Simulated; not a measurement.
# Ba: response to strain

Aim: deform Ba (zz strain of -1 %) and compute stress, forces and field gradients with LAPW, PAW and all-electron datasets made for the crystal.

Method: DFT PBEsol, scalar-relativistic.

**1. The structure to begin with**

It takes space group Im-3m (No. 229, cubic). The conventional cell has a = 5.000 Å, b = 5.000 Å, c = 5.000 Å, α = 90.00°, β = 90.00°, γ = 90.00°. Ba (site symmetry m-3m) is surrounded by 8 Ba at 4.33 Å.

Structure file:

```cif
data_structure
_symmetry_space_group_name_H-M 'P 1'
_symmetry_Int_Tables_number 1
_cell_length_a 4.3301
_cell_length_b 4.3301
_cell_length_c 4.3301
_cell_angle_alpha 109.471
_cell_angle_beta 109.471
_cell_angle_gamma 109.471
_cell_volume 62.50
loop_
_atom_site_label
_atom_site_type_symbol
_atom_site_fract_x
_atom_site_fract_y
_atom_site_fract_z
_atom_site_occupancy
Ba1 Ba 0.00000 0.00000 0.00000 1
```

**2. The deformed structure**

Space group Im-3m before, I4/mmm after.

**3. LAPW, all electrons**

Input file input.yaml:

```yaml
crystal:
  lattice:
    - [-2.5, 2.5, 2.475]
    - [2.5, -2.5, 2.475]
    - [2.5, 2.5, -2.475]
  atoms:
    - { symbol: Ba, position: [0.0, 0.0, 0.0] }
kpoints:
  mp_grid: { grid: [10, 10, 10] }
  band_path:
    path:
      - [0.0, 0.0, 0.0]
      - [0.0, 0.0, 0.5]
      - [-0.5, 0.5, 0.5]
      - [0.0, 0.0, 0.0]
      - [0.495025, 0.495025, -0.495025]
      - [-0.495025, 0.504975, 0.495025]
      - [-0.5, 0.5, 0.5]
      - [0.0, 0.0, 0.5]
      - [0.25, 0.25, 0.25]
    npoints: 5
scf:
  occupations: { method: fermi_dirac, width: 0.05 }
hamiltonian:
  xc: pbesol
  pseudopotentials: { kind: all_electron, lapw: { basis_error: 0.0005 } }
output:
  forces: true
  stress: true
  eigenvalues: true
```

Command:

```bash
dft run input.yaml --threads 1 --pin off --max-ram 3072MiB --backend cpu --events-out ev --progress --plain --runs-dir out
```

The program printed, shortened:

```text
LAPW: plane waves up to 4.640 Å⁻¹, error target 5.0e-4 eV per atom; small_component_spin mean_spin; Ba in spheres of 2.158 Å, 20 of its electrons in bands, Dirac shells []
[...]
Pseudopotentials: kind: all_electron
Pseudopotential: Ba, LAPW, valence charge 20, Koelling and Harmon's equation, gaussian nucleus
Functional definition: PBEsol
[...]
Crystal: 1 atoms, lattice volume = 61.875 Å³
Basis set: ecut = 82.03217583353175 eV, 87 PW (Γ), exchange–correlation at level 2
Bands: 14, of which v1, the nominal top of the filled ones, is band 10 counted from 1 (9 counted from 0)
Symmetry: 16 space group operations
Space group: I4/mmm (ITA 139), of the structure as read, at distance tolerance 4.0e-5 Å
k-points: 102 of 1000
[...]
SCF iter   1: F=—  HF=-221285.374330 eV  |F-HF|=—  |Δ(HF+E_count)|=         —  Δρ=2.02e-3  dr2=3.47e-3  ethr=1.72e-5  ⟨swp⟩=6.7  Hψ=11428  notcnv=0
[...]
SCF iter   7: F=-221285.377617 eV  HF=-221285.377617 eV  |F-HF|=6.87e-9  |Δ(HF+E_count)|=   2.23e-7  Δρ=3.94e-6  dr2=1.27e-8  ethr=5.95e-9  ⟨swp⟩=2.0  Hψ=4723  notcnv=0
[...]
the search or the solves at the SCF's close seem to have found levels that the self-consistency loop had missed (the run counts 1). By its estimate they hold under 1e-12 electrons; where the run keeps them, the occupations were computed again with them
NSCF: frozen V_eff on 41 k-points
SCF converged after 7 iterations
Free energy (F): -221285.377617 eV
[...]
E sigma→0 (E₀):  -221285.371967 eV
Entropy (-TS):   -0.011301 eV (-11.301 meV/atom)
Fermi energy:    7.715569 eV
[...]
--- Forces (eV/Å), atoms counted from 1 ---
  atom   1  Ba    -0.00000000     0.00000000    -0.00000000
[...]
--- Stress (GPa, compression-positive) ---
       -0.539582      -0.000000       0.000000
       -0.000000      -0.539582      -0.000000
        0.000000      -0.000000      -0.491794
  P = ⅓ Tr σ = -0.5237 GPa (-5.237 kbar)
--- Band table (eV; the first three rows and the last of 102) ---
  k-point 0: bands = ["-76.8628", "-76.8627", "-76.8627", "-76.8576", "-76.8575", "-21.0871", "-6.0030", "-6.0030", "-6.0027", "4.9618", "9.5323", "9.5944", "9.5944", "10.9864"]
[...]
```

It took 5.5 s on 1 thread of Intel Xeon Platinum 8488C (Sapphire Rapids), shared host; peak memory 0.29 GiB.

Result: pressure -0.52 GPa; no gap.

**4. Frozen-core PAW**

Input file input.yaml:

```yaml
crystal:
  lattice:
    - [-2.5, 2.5, 2.475]
    - [2.5, -2.5, 2.475]
    - [2.5, 2.5, -2.475]
  atoms:
    - { symbol: Ba, position: [0.0, 0.0, 0.0] }
kpoints:
  mp_grid: { grid: [10, 10, 10] }
scf:
  occupations: { method: fermi_dirac, width: 0.05 }
hamiltonian:
  xc: pbesol
  pseudopotentials: { kind: paw }
output:
  forces: true
  stress: true
  eigenvalues: true
  efg: { contact_densities: true }
```

Command:

```bash
dft run input.yaml --threads 1 --pin off --max-ram 3072MiB --backend cpu --events-out ev --progress --plain --runs-dir out
```

The program printed, shortened:

```text
Ba: output.efg is read without spin–orbit coupling, which moves field gradients at and beside such atoms by some per cent and up to a factor of two; PAW files take it under magnetization.noncollinear and magnetization.spin_orbit
[...]
Pseudopotentials: kind: paw
Pseudopotential: Ba, paw, valence charge 10, recommended cutoff 420 eV (normal)
[... 1 set-up line as earlier in the session ...]
[...]
Crystal: 1 atoms, lattice volume = 61.875 Å³
Basis set: ecut = 420 eV, 1205 PW (Γ), exchange–correlation on 60×60×60 points (8 copies of the dense FFT grid, shifted against one another)
Bands: 9, of which v1, the nominal top of the filled ones, is band 5 counted from 1 (4 counted from 0)
[... 2 set-up lines as earlier in the session ...]
k-points: 102 of 1000
[...]
SCF converged after 6 iterations
Free energy (F): -5862.607638 eV
[...]
E sigma→0 (E₀):  -5862.601988 eV
Entropy (-TS):   -0.011300 eV (-11.300 meV/atom)
Fermi energy:    5.840894 eV
[...]
--- Forces (eV/Å), atoms counted from 1 ---
  atom   1  Ba     0.00000000     0.00000000    -0.00000000
[...]
--- Stress (GPa, compression-positive) ---
       -0.540172      -0.000000       0.000000
       -0.000000      -0.540172       0.000000
        0.000000       0.000000      -0.492391
  P = ⅓ Tr σ = -0.5242 GPa (-5.242 kbar)
--- PAW observables at the nuclei: V_zz in 10²¹ V/m², potentials from the cell's mean, atoms counted from 1 ---
  atom   1  Ba V_zz =    +0.004273   η = 0.0000   by run symmetry: allowed
            electrostatic potential = -9618.892572 V   contact ρ = 2062689.371049 e/Å³
--- Band table (eV; the first three rows and the last of 102) ---
  k-point 0: bands = ["-22.9627", "-7.8779", "-7.8779", "-7.8776", "3.0870", "7.6576", "7.7198", "7.7198", "9.1117"]
[...]
```

Run time: 3.4 s. Hardware: 1 thread of Intel Xeon Platinum 8488C (Sapphire Rapids), shared host; peak memory 0.43 GiB.

In short: pressure -0.52 GPa; no gap.

**5. Datasets made for this crystal**

Changes to input.yaml since step 4:

```diff
@@ -13,3 +13,3 @@
   xc: pbesol
-  pseudopotentials: { kind: paw }
+  pseudopotentials: { kind: all_electron, datasets: crystal }
 output:
```

Command:

```bash
dft run input.yaml --threads 1 --pin off --max-ram 3072MiB --backend cpu --events-out ev --progress --plain --runs-dir out
```

The program printed, shortened:

```text
[...]
Ba: output.efg is read without spin–orbit coupling, which moves field gradients at and beside such atoms by some per cent and up to a factor of two; PAW files take it under magnetization.noncollinear and magnetization.spin_orbit
[...]
[... 1 set-up line as earlier in the session ...]
Pseudopotential: Ba, paw, valence charge 10, recommended cutoff 220 eV (normal), Koelling and Harmon's equation, gaussian nucleus
[... 1 set-up line as earlier in the session ...]
[...]
Crystal: 1 atoms, lattice volume = 61.875 Å³
Basis set: ecut = 220 eV, 457 PW (Γ), exchange–correlation on 48×48×48 points (8 copies of the dense FFT grid, shifted against one another)
Bands: 9, of which v1, the nominal top of the filled ones, is band 5 counted from 1 (4 counted from 0)
[... 2 set-up lines as earlier in the session ...]
k-points: 102 of 1000
[...]
In the spheres:  the bands' charges fall short by 6.3e-7 e at most (sound up to 1e-3)
Fermi energy:    7.715527 eV
[...]
  The terms above E_closure are by the made datasets' own strengths, without shells solved beside the bands.
--- Forces (eV/Å), atoms counted from 1 ---
  atom   1  Ba    -0.00000000     0.00000000    -0.00000000
[...]
--- Stress (GPa, compression-positive) ---
       -0.539821       0.000000      -0.000000
        0.000000      -0.539821       0.000000
        0.000000       0.000000      -0.492028
  P = ⅓ Tr σ = -0.5239 GPa (-5.239 kbar)
--- PAW observables at the nuclei: V_zz in 10²¹ V/m², potentials from the cell's mean, atoms counted from 1 ---
  atom   1  Ba V_zz =    +0.004168   η = 0.0000   by run symmetry: allowed
            electrostatic potential = -9616.599202 V   contact ρ = 2062307.131970 e/Å³
--- Band table (eV; the first three rows and the last of 102) ---
  k-point 0: bands = ["-21.0875", "-6.0033", "-6.0033", "-6.0030", "4.9618", "9.5322", "9.5943"]
[...]
```

Run time: 5.2 s. Hardware: 1 thread of Intel Xeon Platinum 8488C (Sapphire Rapids), shared host; peak memory 0.43 GiB.

In short: pressure -0.52 GPa; no gap.

**6. Stress and forces compared**

Stress (GPa, compression positive):

```tsv
method	xx	yy	zz	yz	xz	xy
LAPW	-0.54	-0.54	-0.49	0.00	0.00	0.00
PAW	-0.54	-0.54	-0.49	0.00	0.00	0.00
crystal datasets	-0.54	-0.54	-0.49	0.00	0.00	0.00
```

| method | pressure (GPa) | Vzz Ba (10²¹ V/m²) | SCF cycles, all passes |
| --- | --- | --- | --- |
| LAPW | -0.52 | – | 7 |
| PAW | -0.52 | 0.00 | 6 |
| crystal datasets | -0.52 | 0.00 | 7 |

**7. What came out**

```
                                 quantity                                              value
                                 pressure  LAPW -0.52, PAW -0.52, crystal datasets -0.52 GPa
largest shear or deviatoric stress (LAPW)                                           0.03 GPa
```

**Reading.** The largest part of the stress beyond the pressure is 0.03 GPa in size, in the zz component. No run of the undeformed cell stands beside it, so the pressure holds what the given cell had before the change. PAW: stress within 0.01 GPa of LAPW. Crystal datasets: stress within 0.01 GPa of LAPW. Spin-orbit coupling is left out, though the cell holds Ba; in elements this heavy it can shift bands and gaps by tenths of an eV.
